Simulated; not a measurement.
**CaNbC3: what a guessed cell relaxes into**

Where does this trial cell of CaNbC3 go when cell and atoms are let free?

Method: DFT PBE, scalar-relativistic, plane waves, PAW.

## 1. The system as given

Symmetry: P-4m2, No. 115, tetragonal system. The conventional cell has a = 4.102 Å, b = 4.102 Å, c = 4.224 Å, α = 90.00°, β = 90.00°, γ = 90.00°. Around Ca (site symmetry -4m2) lie 6 C at 2.09 to 2.11 Å. Nb (site symmetry -4m2) has 8 C at 2.67 to 2.90 Å as nearest neighbours. C (site symmetry 2mm) is surrounded by 2 Ca at 2.09 Å and 2 Nb at 2.67 Å. C (site symmetry -4m2) is surrounded by 2 Ca at 2.11 Å and 4 Nb at 2.90 Å.

Coordinates:

```
CELL_PARAMETERS angstrom
4.10245 0.00000 0.00000
0.00000 4.10245 0.00000
0.00000 0.00000 4.22357
ATOMIC_POSITIONS crystal
Ca 0.50000 0.50000 0.50000
Nb 0.00000 0.00000 0.00000
C 0.50000 0.00000 0.40586
C 0.50000 0.50000 0.00000
C 0.00000 0.50000 0.59414
```

Recipe of the guess: MgNi3C type (Pm-3m) distorted into a subgroup (P-4m2, No. 115). Lengths come from tabulated atomic sizes and are only a guess.

## 2. The guess as it stands, on a coarse mesh

The input, input.yaml:

```yaml
crystal:
  lattice:
    - [4.10244988, 0.0, 0.0]
    - [0.0, 4.10244988, 0.0]
    - [0.0, 0.0, 4.22357359]
  atoms:
    - { symbol: Ca, position: [0.5, 0.5, 0.5] }
    - { symbol: Nb, position: [0.0, 0.0, 0.0] }
    - { symbol: C, position: [0.5, 0.0, 0.40586133] }
    - { symbol: C, position: [0.5, 0.5, 0.0] }
    - { symbol: C, position: [0.0, 0.5, 0.59413867] }
basis:
  ecutwfc: 420
kpoints:
  mp_grid: { grid: [4, 4, 4] }
hamiltonian:
  xc: pbe
scf:
  occupations: { method: gaussian, width: 0.1 }
  lower_state_search: "off"
output:
  forces: true
  stress: true
  eigenvalues: true
```

The run is started by

```bash
dft run input.yaml --threads 1 --pin off --max-ram 2048MiB --backend cpu --events-out ev --progress --plain --runs-dir out
```

The log of the run, shortened:

```text
[...]
SCF converged after 7 iterations
Free energy (F): -7107.903676 eV
[...]
E sigma→0 (E₀):  -7107.885170 eV
Entropy (-TS):   -0.037010 eV (-7.402 meV/atom)
Fermi energy:    9.598751 eV
[...]
--- Forces (eV/Å), atoms counted from 1 ---
  atom   1  Ca     0.00000000     0.00000000     0.00000000
  atom   2  Nb     0.00000000     0.00000000     0.00000000
  atom   3  C      0.00000000     0.00000000    -2.85913883
  atom   4  C      0.00000000     0.00000000     0.00000000
  atom   5  C      0.00000000     0.00000000     2.85913883
[...]
--- Stress (GPa, compression-positive) ---
       -4.433011       0.000000      -0.000000
        0.000000      -4.433011       0.000000
       -0.000000       0.000000      -2.537236
  P = ⅓ Tr σ = -3.8011 GPa (-38.011 kbar)
--- Band table (eV; the first three rows and the last of 18) ---
  k-point 0: bands = ["-46.7190", "-27.9416", "-22.6341", "-22.6272", "-22.6272", "-9.5571", "-9.5101", "-9.5101", "-1.4862", "0.9042", "1.0719", "7.9020", "7.9020", "7.9587", "8.7108", "8.7108", "9.0493", "9.4844", "9.7285", "10.3997", "10.7105", "10.7105", "11.9488"]
[...]
```

Wall time 2.3 s (1 thread of Arm Neoverse V2, shared host); peak memory 0.33 GiB.

From the probe: pressure -3.8 GPa, largest force 2.86 eV/Å, gap on this mesh none (metal). A guess like this is first relaxed loosely on the coarse mesh.

[end of part 1 of 4]
